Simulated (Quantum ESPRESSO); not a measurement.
Crystal: HfPt.

```
CELL_PARAMETERS angstrom
3.23000 0.00000 0.00000
0.00000 3.23000 0.00000
0.00000 0.00000 3.23000
ATOMIC_POSITIONS crystal
Hf 0.99358 0.99988 0.95401
Pt 0.50642 0.50012 0.54599
```

- Program: Quantum ESPRESSO 7.5
- Task: relaxation of the atoms
- Functional: PBEsol
- Dispersion: D2
- Potentials or basis: GBRV 1.5 PBEsol
- Cutoff: 612 eV
- Density cutoff: 4898 eV
- k mesh: 4 × 4 × 4
- Occupations: fermi-dirac, width 0.136 eV
- Spin: no spin polarisation

At the start: volume 16.85 Å³/atom.

Task: Where does the relaxation end?

Result: Over 7 steps the energy falls by 76.5 meV/atom; space group Pm-3m (No. 221, to 0.05 Å).

The path:
| step | energy change (eV) | largest force (eV/Å) |
| --- | --- | --- |
| 1 | 0.0000 | 1.2518 |
| 2 | -0.0408 | 1.0316 |
| 3 | -0.1411 | 0.2555 |
| 4 | -0.1507 | 0.1062 |
| 5 | -0.1529 | 0.0265 |
| 6 | -0.1529 | 0.0220 |
| 7 | -0.1529 | 0.0199 |

Final structure:
```yaml
crystal:
  lattice:
    - [3.23000, 0.00000, 0.00000]
    - [0.00000, 3.23000, 0.00000]
    - [0.00000, 0.00000, 3.23000]
  atoms:
    - { symbol: Hf, position: [0.00127, 0.00002, 0.00000] }
    - { symbol: Pt, position: [0.49873, 0.49998, 0.50000] }
```

Caveat: the k mesh is coarse (spacing up to 0.49 Å⁻¹), so the values aren't converged; D2 keeps the scale fitted for PBE; pairwise dispersion overbinds metals, which lowers pressure and volume.

Time and hardware: the PBEsol+D2 relaxation behind this (2 atoms in its input) took 2.6 min (wall time) on one thread of Intel Xeon Platinum 8488C (Sapphire Rapids). The host was shared, so the time is rough.
